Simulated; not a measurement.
**C: random displacements**

Aim: for C, see what random moves of the atoms cost.

A COD entry behind a cell of this session may itself be a prediction, so a difference from it is no test against experiment.

Method: DFT PBE, scalar-relativistic, plane waves, PAW.

2 further runs of the same task are left out: 2 set aside as unsound or not needed.

### Step 1. The system as given

The structure is hexagonal, space group P6_3/mmc (No. 194). Conventional cell: a = 2.518 Å, b = 2.518 Å, c = 8.305 Å, α = 90.00°, β = 90.00°, γ = 120.00°. C (site symmetry 3m) has 4 C at 1.54 Å as nearest neighbours. C (site symmetry 3m) has 4 C at 1.54 to 1.57 Å as nearest neighbours.

As a file:

```
CELL_PARAMETERS angstrom
2.51802 0.00000 0.00000
-1.25901 2.18067 0.00000
0.00000 0.00000 8.30459
ATOMIC_POSITIONS crystal
C 0.00000 0.00000 0.09297
C 0.00000 0.00000 0.59297
C 0.00000 0.00000 0.40703
C 0.00000 0.00000 0.90703
C 0.33333 0.66667 0.15553
C 0.66667 0.33333 0.65553
C 0.33333 0.66667 0.34447
C 0.66667 0.33333 0.84447
```

This cell was relaxed beforehand with the same method: volume 5.70 Å³/atom, gap on the mesh 4.54 eV.

### Step 2. The reference cell

Reference values: F = -2006.3901 eV; pressure 0.01 GPa; largest force 0.000 eV/Å; gap on the mesh 4.54 eV. It was computed beforehand with the settings of the runs below.

### Step 3. Next: random displacements

All atoms are moved at random with no net shift, in some cells together with a random strain.

### Step 4. rms move = 0.117 Å

File input.yaml:

```yaml
crystal:
  lattice:
    - [2.5180184915, 0.0, 0.0]
    - [-1.2590092457, 2.1806679808, 0.0]
    - [0.0, 0.0, 8.3045881819]
  atoms:
    - { symbol: C, position: [-0.019535827, -0.0626525361, 0.0904355284] }
    - { symbol: C, position: [-0.0307894501, 0.0441036278, 0.5871343067] }
    - { symbol: C, position: [0.0124764065, 0.0175546694, 0.4112228654] }
    - { symbol: C, position: [0.0574043095, 0.0055830552, 0.9125756497] }
    - { symbol: C, position: [0.3220616971, 0.6765562193, 0.1692530075] }
    - { symbol: C, position: [0.6554579775, 0.3384069273, 0.6449117938] }
    - { symbol: C, position: [0.3052507611, 0.6335059493, 0.3441985592] }
    - { symbol: C, position: [0.6976741255, 0.3469420879, 0.8402682893] }
basis:
  ecutwfc: 420
kpoints:
  mp_grid: { grid: [12, 12, 4] }
hamiltonian:
  xc: pbe
scf:
  occupations: { method: gaussian, width: 0.05 }
output:
  forces: true
  stress: true
  eigenvalues: true
```

Launch:

```bash
$ dft run input.yaml --threads 2 --pin off --max-ram 5120MiB --backend cpu --events-out ev --progress --plain --runs-dir out
```

What it wrote, cut to the lines that bear on the results:

```text
Warning: RAYON_NUM_THREADS=2 ignored (pool sized by the plan → 2); use --threads N
[...]
Pseudopotentials: kind: paw
Pseudopotential: C, paw, valence charge 4, recommended cutoff 420 eV (normal), C.paw
Functional definition: PBE
[...]
Crystal: 8 atoms, lattice volume = 45.600 Å³
Basis set: ecut = 420 eV, 909 PW (Γ), exchange–correlation on 36×36×120 points (8 copies of the dense FFT grid, shifted against one another)
Bands: 24, of which v1, the nominal top of the filled ones, is band 16 counted from 1 (15 counted from 0)
Symmetry: 1 space group operations
Space group: P1 (ITA 1), of the structure as read, at distance tolerance 3.6e-5 Å
k-points: 292 of 576 (time reversal used)
[...]
SCF iter   1: F=—  HF=-2004.582254 eV  |F-HF|=—  |Δ(HF+E_count)|=         —  Δρ=5.24e-3  dr2=1.31e-2  ethr=1.77e-3  ⟨swp⟩=6.1  Hψ=33832  notcnv=0  defer=162
[...]
SCF iter   6: F=-2004.579950 eV  HF=-2004.579950 eV  |F-HF|=1.77e-9  |Δ(HF+E_count)|=   6.79e-8  Δρ=3.46e-6  dr2=3.16e-9  ethr=2.55e-10  ⟨swp⟩=6.4  Hψ=27958  notcnv=0
[...]
SCF converged after 6 iterations
Free energy (F): -2004.579950 eV
[...]
E sigma→0 (E₀):  -2004.579950 eV
Fermi energy:    16.168038 eV
[...]
--- Forces (eV/Å), atoms counted from 1 ---
  atom   1  C     -1.43106639     3.68639812     3.46420546
  atom   2  C      4.89035561    -3.39524686     0.25085475
  atom   3  C     -1.49798497    -3.06593013    -2.04935864
  atom   4  C     -2.63655125    -0.58229201    -3.12845080
  atom   5  C      2.09188192    -3.12589617    -5.11268962
  atom   6  C     -3.34154029     2.96632211     3.43320047
  atom   7  C      0.65065464     3.95940322     1.82527687
  atom   8  C      1.27424606    -0.44275180     1.31695659
[...]
--- Stress (GPa, compression-positive) ---
        5.990750      -3.021757      -1.644148
       -3.021756       8.636385      -1.371915
       -1.644147      -1.371916       9.687858
  P = ⅓ Tr σ = 8.1050 GPa (81.050 kbar)
--- Band table (eV; the first three rows and the last of 292) ---
  k-point 0: bands = ["-8.4034", "-6.6578", "-6.3882", "-2.4314", "-0.5054", "5.9601", "6.3203", "9.4262", "10.2097", "10.5274", "11.3249", "12.2701", "12.5160", "13.1003", "13.9731", "15.2258", "17.2069", "17.9771", "18.6104", "19.1661", "19.5834", "20.7805", "21.2817"]
[...]
```

Wall time 34 s (2 threads of Intel Xeon at 2.50GHz (Skylake/Cascade Lake), shared host); peak memory 0.58 GiB.

### Step 5. Variant: xc lda

input.yaml, as its differences from that of step 4:

```diff
@@ -19,3 +19,3 @@
 hamiltonian:
-  xc: pbe
+  xc: lda
 scf:
@@ -24,3 +24,3 @@
   forces: true
+  eigenvalues: true
   stress: true
-  eigenvalues: true
```

Launch:

```bash
$ dft run input.yaml --threads 2 --pin off --max-ram 5120MiB --backend cpu --events-out ev --progress --plain --runs-dir out
```

What it wrote, cut to the lines that bear on the results:

```text
Warning: RAYON_NUM_THREADS=2 ignored (pool sized by the plan → 2); use --threads N
[...]
Pseudopotentials: kind: paw
Pseudopotential: C, paw, valence charge 4, recommended cutoff 420 eV (normal), C.paw
Functional definition: SPW92
[...]
Crystal: 8 atoms, lattice volume = 45.600 Å³
Basis set: ecut = 420 eV, 909 PW (Γ)
Bands: 24, of which v1, the nominal top of the filled ones, is band 16 counted from 1 (15 counted from 0)
Symmetry: 1 space group operations
Space group: P1 (ITA 1), of the structure as read, at distance tolerance 3.6e-5 Å
k-points: 292 of 576 (time reversal used)
[...]
SCF iter   1: F=—  HF=-1942.023559 eV  |F-HF|=—  |Δ(HF+E_count)|=         —  Δρ=8.57e-3  dr2=2.15e-2  ethr=1.77e-3  ⟨swp⟩=6.1  Hψ=33593  notcnv=0  defer=146
[...]
SCF iter   6: F=-1942.016045 eV  HF=-1942.016045 eV  |F-HF|=3.81e-10  |Δ(HF+E_count)|=   2.58e-9  Δρ=4.81e-6  dr2=3.08e-9  ethr=2.79e-10  ⟨swp⟩=6.4  Hψ=28129  notcnv=0
[...]
SCF converged after 6 iterations
Free energy (F): -1942.016045 eV
[...]
E sigma→0 (E₀):  -1942.016045 eV
Fermi energy:    15.889999 eV
[...]
--- Forces (eV/Å), atoms counted from 1 ---
  atom   1  C     -1.38441978     3.62398676     3.41647091
  atom   2  C      4.82928594    -3.34212676     0.20453819
  atom   3  C     -1.48598868    -2.99877781    -1.99794864
  atom   4  C     -2.60111755    -0.59290328    -3.07951119
  atom   5  C      2.05112700    -3.06027492    -5.04379682
  atom   6  C     -3.27192018     2.91388529     3.35729505
  atom   7  C      0.62971511     3.89246022     1.80191259
  atom   8  C      1.23331814    -0.43624706     1.34104030
[...]
--- Stress (GPa, compression-positive) ---
       -8.712106      -2.867133      -1.532343
       -2.867133      -5.802657      -1.196968
       -1.532342      -1.196968      -5.154702
  P = ⅓ Tr σ = -6.5565 GPa (-65.565 kbar)
--- Band table (eV; the first three rows and the last of 292) ---
[... band rows left out ...]
[...]
```

It took 31 s on 2 threads of Intel Xeon at 2.50GHz (Skylake/Cascade Lake), shared host; peak memory 0.57 GiB.

```tsv
run	ending	energy change	pressure (GPa)	gap (eV)	force (eV/Å)	cycles	time
step 4	converged	-	8.1	1.89	6.35	6	34 s
variant	converged	not comparable	-6.6	1.87	6.25	6	31 s
```

Total energies don't compare across a change of functional; the pressure goes from 8.1 to -6.6 GPa and the largest force goes from 6.35 to 6.25 eV/Å. At this fixed cell a lower pressure means that this functional prefers a smaller volume than the reference.

### Step 6. rms move = 0.416 Å

File input.yaml:

```yaml
crystal:
  lattice:
    - [2.5180184915, 0.0, 0.0]
    - [-1.2590092457, 2.1806679808, 0.0]
    - [0.0, 0.0, 8.3045881819]
  atoms:
    - { symbol: C, position: [0.0633789016, -0.0135146054, 0.1101460255] }
    - { symbol: C, position: [-0.0666975458, -0.1397551725, 0.5551359898] }
    - { symbol: C, position: [0.1140338421, 0.0802465187, 0.3591571658] }
    - { symbol: C, position: [-0.0453009744, 0.1982541366, 0.9477714426] }
    - { symbol: C, position: [0.1489829294, 0.5029874064, 0.1286392287] }
    - { symbol: C, position: [0.721671641, 0.3139162302, 0.663870743] }
    - { symbol: C, position: [0.3907150982, 0.7038715149, 0.3961032397] }
    - { symbol: C, position: [0.6732161077, 0.3539939711, 0.839176165] }
basis:
  ecutwfc: 420
kpoints:
  mp_grid: { grid: [12, 12, 4] }
hamiltonian:
  xc: pbe
scf:
  occupations: { method: gaussian, width: 0.05 }
output:
  forces: true
  stress: true
  eigenvalues: true
```

Launch:

```bash
$ dft run input.yaml --threads 2 --pin off --max-ram 5120MiB --backend cpu --events-out ev --progress --plain --runs-dir out
```

What it wrote, cut to the lines that bear on the results:

```text
Warning: RAYON_NUM_THREADS=2 ignored (pool sized by the plan → 2); use --threads N
[...]
Pseudopotentials: kind: paw
Pseudopotential: C, paw, valence charge 4, recommended cutoff 420 eV (normal), C.paw
Functional definition: PBE
[...]
Crystal: 8 atoms, lattice volume = 45.600 Å³
Basis set: ecut = 420 eV, 909 PW (Γ), exchange–correlation on 36×36×120 points (8 copies of the dense FFT grid, shifted against one another)
Bands: 24, of which v1, the nominal top of the filled ones, is band 16 counted from 1 (15 counted from 0)
Symmetry: 1 space group operations
Space group: P1 (ITA 1), of the structure as read, at distance tolerance 3.6e-5 Å
k-points: 292 of 576 (time reversal used)
[...]
SCF iter   1: F=—  HF=-1989.751455 eV  |F-HF|=—  |Δ(HF+E_count)|=         —  Δρ=2.14e-2  dr2=2.52e-1  ethr=1.77e-3  ⟨swp⟩=6.2  Hψ=34674  notcnv=0  defer=34
[...]
SCF iter   7: F=-1989.716463 eV  HF=-1989.716463 eV  |F-HF|=1.82e-8  |Δ(HF+E_count)|=   3.37e-7  Δρ=1.13e-5  dr2=4.59e-8  ethr=3.13e-10  ⟨swp⟩=9.0  Hψ=35751  notcnv=0
[...]
SCF converged after 7 iterations
Free energy (F): -1989.716463 eV
[...]
E sigma→0 (E₀):  -1989.715681 eV
Entropy (-TS):   -0.001564 eV (-0.196 meV/atom)
Fermi energy:    14.501795 eV
[...]
--- Forces (eV/Å), atoms counted from 1 ---
  atom   1  C     -0.51698304    -8.43924305    -3.34581619
  atom   2  C     -2.30481105     1.12271319     7.14661117
  atom   3  C     -2.25001168    -3.09954717     5.22258996
  atom   4  C      6.55277742    -1.18474631    -1.26492811
  atom   5  C     -1.56564213     9.39421893    -0.82562228
  atom   6  C     -0.46883834    -0.92074631    -2.98369886
  atom   7  C      4.08354955     3.24389586    -2.45985550
  atom   8  C     -3.53002864    -0.11658770    -1.48925297
[...]
--- Stress (GPa, compression-positive) ---
       49.584012      -5.146756       7.421222
       -5.146753      99.408415       7.802969
        7.421223       7.802959      14.365037
  P = ⅓ Tr σ = 54.4525 GPa (544.525 kbar)
--- Band table (eV; the first three rows and the last of 292) ---
[... band rows left out ...]
[...]
```

Run time: 32 s. Hardware: 2 threads of Intel Xeon at 2.50GHz (Skylake/Cascade Lake), shared host; peak memory 0.58 GiB.

### Step 7. rms move = 0.085 Å

File input.yaml:

```yaml
crystal:
  lattice:
    - [2.7264180225, -0.0545656748, -0.0104857424]
    - [-1.4104642717, 2.3629661448, -0.0760690172]
    - [-0.034582658, -0.3096582119, 7.8103329064]
  atoms:
    - { symbol: C, position: [0.0072810238, -0.0271556969, 0.098478674] }
    - { symbol: C, position: [0.0486430631, 0.0105371454, 0.5940160012] }
    - { symbol: C, position: [0.0081117366, 0.0034161353, 0.399635387] }
    - { symbol: C, position: [-0.0118414837, 0.0473223899, 0.9054764583] }
    - { symbol: C, position: [0.3450145031, 0.6756168726, 0.1559621419] }
    - { symbol: C, position: [0.6453468696, 0.3157104591, 0.6507091491] }
    - { symbol: C, position: [0.3079830969, 0.640771565, 0.3507217143] }
    - { symbol: C, position: [0.6494611905, 0.3337811296, 0.8450004741] }
basis:
  ecutwfc: 420
kpoints:
  mp_grid: { grid: [12, 12, 4] }
hamiltonian:
  xc: pbe
scf:
  occupations: { method: gaussian, width: 0.05 }
output:
  forces: true
  stress: true
  eigenvalues: true
```

Launch:

```bash
$ dft run input.yaml --threads 2 --pin off --max-ram 5120MiB --backend cpu --events-out ev --progress --plain --runs-dir out
```

What it wrote, cut to the lines that bear on the results:

```text
Warning: RAYON_NUM_THREADS=2 ignored (pool sized by the plan → 2); use --threads N
[...]
Pseudopotentials: kind: paw
Pseudopotential: C, paw, valence charge 4, recommended cutoff 420 eV (normal), C.paw
Functional definition: PBE
[...]
Crystal: 8 atoms, lattice volume = 49.647 Å³
Basis set: ecut = 420 eV, 985 PW (Γ), exchange–correlation on 40×40×108 points (8 copies of the dense FFT grid, shifted against one another)
Bands: 24, of which v1, the nominal top of the filled ones, is band 16 counted from 1 (15 counted from 0)
Symmetry: 1 space group operations
Space group: P1 (ITA 1), of the structure as read, at distance tolerance 3.7e-5 Å
k-points: 292 of 576 (time reversal used)
[...]
SCF iter   1: F=—  HF=-2002.385360 eV  |F-HF|=—  |Δ(HF+E_count)|=         —  Δρ=6.41e-3  dr2=9.27e-3  ethr=1.77e-3  ⟨swp⟩=6.1  Hψ=33150  notcnv=0  defer=47
[...]
SCF iter   6: F=-2002.384471 eV  HF=-2002.384471 eV  |F-HF|=4.89e-9  |Δ(HF+E_count)|=   4.19e-8  Δρ=5.68e-6  dr2=5.91e-9  ethr=3.13e-10  ⟨swp⟩=8.1  Hψ=27963  notcnv=0
[...]
SCF converged after 6 iterations
Free energy (F): -2002.384471 eV
[...]
E sigma→0 (E₀):  -2002.384471 eV
Fermi energy:    13.599277 eV
[...]
--- Forces (eV/Å), atoms counted from 1 ---
  atom   1  C     -1.96619425     2.77472286    -2.24586813
  atom   2  C     -4.42389101    -2.07141623    -2.50188155
  atom   3  C     -0.88783801    -1.59984761     3.77831238
  atom   4  C      2.19473256    -3.36642848     1.28143178
  atom   5  C      0.74179038    -1.89669728     0.58570559
  atom   6  C      3.83276030     2.29961888     1.96704211
  atom   7  C      1.48164680     2.19323125    -2.53946060
  atom   8  C     -0.97298950     1.66682083    -0.32527989
[...]
--- Stress (GPa, compression-positive) ---
      -69.407391      18.257480       1.901376
       18.257480     -59.430901      34.805691
        1.901376      34.805689      65.079948
  P = ⅓ Tr σ = -21.2528 GPa (-212.528 kbar)
--- Band table (eV; the first three rows and the last of 292) ---
[... band rows left out ...]
[...]
```

Run time: 34 s. Hardware: 2 threads of Intel Xeon at 2.50GHz (Skylake/Cascade Lake), shared host; peak memory 0.6 GiB.

### Step 8. Variant: occupations.method methfessel_paxton, occupations.width 0.005

input.yaml, as its differences from that of step 7:

```diff
@@ -21,6 +21,6 @@
 scf:
-  occupations: { method: gaussian, width: 0.05 }
+  occupations: { method: methfessel_paxton, width: 0.005 }
 output:
   forces: true
+  eigenvalues: true
   stress: true
-  eigenvalues: true
```

Launch:

```bash
$ dft run input.yaml --threads 2 --pin off --max-ram 5120MiB --backend cpu --events-out ev --progress --plain --runs-dir out
```

What it wrote, cut to the lines that bear on the results:

```text
Warning: RAYON_NUM_THREADS=2 ignored (pool sized by the plan → 2); use --threads N
[...]
Pseudopotentials: kind: paw
Pseudopotential: C, paw, valence charge 4, recommended cutoff 420 eV (normal), C.paw
Functional definition: PBE
[...]
Crystal: 8 atoms, lattice volume = 49.647 Å³
Basis set: ecut = 420 eV, 985 PW (Γ), exchange–correlation on 40×40×108 points (8 copies of the dense FFT grid, shifted against one another)
Bands: 24, of which v1, the nominal top of the filled ones, is band 16 counted from 1 (15 counted from 0)
Symmetry: 1 space group operations
Space group: P1 (ITA 1), of the structure as read, at distance tolerance 3.7e-5 Å
k-points: 292 of 576 (time reversal used)
[...]
SCF iter   1: F=—  HF=-2002.385339 eV  |F-HF|=—  |Δ(HF+E_count)|=         —  Δρ=6.41e-3  dr2=9.27e-3  ethr=1.77e-3  ⟨swp⟩=6.2  Hψ=33062  notcnv=0
[...]
Step filling:    the computed levels leave a gap of 0.5094 eV = 101.9 smearing widths at the electron count; against every level under it full and every level over it empty, smearing changes F+E_penalty+E_count by +0.00e0 meV and its σ→0 estimate by +0.00e0 meV
[...]
--- Forces (eV/Å), atoms counted from 1 ---
  atom   1  C     -1.96619480     2.77472301    -2.24586731
  atom   2  C     -4.42389187    -2.07141669    -2.50188170
  atom   3  C     -0.88783749    -1.59984746     3.77831222
  atom   4  C      2.19473232    -3.36642806     1.28143099
  atom   5  C      0.74179034    -1.89669686     0.58570489
  atom   6  C      3.83276125     2.29961954     1.96704190
  atom   7  C      1.48164636     2.19323141    -2.53946002
  atom   8  C     -0.97298953     1.66682085    -0.32527944
[...]
--- Stress (GPa, compression-positive) ---
      -69.407390      18.257482       1.901378
       18.257482     -59.430901      34.805690
        1.901378      34.805689      65.079959
  P = ⅓ Tr σ = -21.2528 GPa (-212.528 kbar)
--- Band table (eV; the first three rows and the last of 292) ---
[... band rows left out ...]
[...]
```

It took 36 s on 2 threads of Intel Xeon at 2.50GHz (Skylake/Cascade Lake), shared host; peak memory 0.6 GiB.

```tsv
run	ending	energy change	pressure (GPa)	gap (eV)	force (eV/Å)	cycles	time
step 7	converged	0	-21.3	0.51	5.49	6	34 s
variant	converged	0.0 meV/atom (σ→0)	-21.3	0.51	5.49	6	36 s
```

The changed input (smearing) leaves the energy the same to the digits printed.

### Step 9. Point rms move = 0.317 Å

File input.yaml:

```yaml
crystal:
  lattice:
    - [2.2653502579, -0.103998376, 0.0674944761]
    - [-1.2227403645, 2.2653680126, -0.0778778946]
    - [0.2226011567, -0.1680617738, 8.5245960698]
  atoms:
    - { symbol: C, position: [0.0706026616, 0.1929672526, 0.1112415646] }
    - { symbol: C, position: [-0.0756444615, -0.1304587408, 0.5428678501] }
    - { symbol: C, position: [-0.0132313087, 0.1030365678, 0.4027357577] }
    - { symbol: C, position: [0.0355864016, 0.0109908465, 0.91834662] }
    - { symbol: C, position: [0.3134916307, 0.5111864328, 0.1692840045] }
    - { symbol: C, position: [0.6474095676, 0.2919115553, 0.6727529251] }
    - { symbol: C, position: [0.3697489094, 0.719528315, 0.3608476729] }
    - { symbol: C, position: [0.6520365994, 0.3008377709, 0.8219236052] }
basis:
  ecutwfc: 420
kpoints:
  mp_grid: { grid: [12, 12, 4] }
hamiltonian:
  xc: pbe
scf:
  occupations: { method: gaussian, width: 0.05 }
output:
  forces: true
  stress: true
  eigenvalues: true
```

Launch:

```bash
$ dft run input.yaml --threads 2 --pin off --max-ram 5120MiB --backend cpu --events-out ev --progress --plain --runs-dir out
```

What it wrote, cut to the lines that bear on the results:

```text
Warning: RAYON_NUM_THREADS=2 ignored (pool sized by the plan → 2); use --threads N
[...]
Pseudopotentials: kind: paw
Pseudopotential: C, paw, valence charge 4, recommended cutoff 420 eV (normal), C.paw
Functional definition: PBE
[...]
Crystal: 8 atoms, lattice volume = 42.615 Å³
Basis set: ecut = 420 eV, 821 PW (Γ), exchange–correlation on 32×36×120 points (8 copies of the dense FFT grid, shifted against one another)
Bands: 24, of which v1, the nominal top of the filled ones, is band 16 counted from 1 (15 counted from 0)
Symmetry: 1 space group operations
Space group: P1 (ITA 1), of the structure as read, at distance tolerance 3.5e-5 Å
k-points: 292 of 576 (time reversal used)
[...]
SCF iter   1: F=—  HF=-1974.366449 eV  |F-HF|=—  |Δ(HF+E_count)|=         —  Δρ=3.77e-2  dr2=1.92e0  ethr=1.77e-3  ⟨swp⟩=6.1  Hψ=36290  notcnv=0  defer=196
[...]
SCF iter   8: F=-1974.106131 eV  HF=-1974.106131 eV  |F-HF|=4.04e-9  |Δ(HF+E_count)|=   3.36e-8  Δρ=6.96e-6  dr2=1.38e-8  ethr=3.13e-10  ⟨swp⟩=11.1  Hψ=34241  notcnv=0
[...]
SCF converged after 8 iterations
Free energy (F): -1974.106131 eV
[...]
E sigma→0 (E₀):  -1974.105380 eV
Entropy (-TS):   -0.001502 eV (-0.188 meV/atom)
Fermi energy:    15.401796 eV
[...]
--- Forces (eV/Å), atoms counted from 1 ---
  atom   1  C    -21.67290932   -85.22672930   -64.32084299
  atom   2  C      0.46343559     2.08009672    16.50375416
  atom   3  C      8.45963363     0.54905223     0.00922983
  atom   4  C     -2.48728444    -0.10145990    -3.12151507
  atom   5  C     21.60494586    85.65797712    61.63878280
  atom   6  C     -0.20865040    -1.17059550   -14.58005904
  atom   7  C     -7.59024496    -3.00490634    -8.76342348
  atom   8  C      1.43101365     1.21634340    12.63383539
[...]
--- Stress (GPa, compression-positive) ---
      159.392836      93.466135      35.582639
       93.466156     272.276128     137.514859
       35.582648     137.514843     141.130768
  P = ⅓ Tr σ = 190.9332 GPa (1909.332 kbar)
--- Band table (eV; the first three rows and the last of 292) ---
[... band rows left out ...]
[...]
```

Run time: 33 s. Hardware: 2 threads of Intel Xeon at 2.50GHz (Skylake/Cascade Lake), shared host; peak memory 0.57 GiB.

(Part 1 of 2 ends here.)
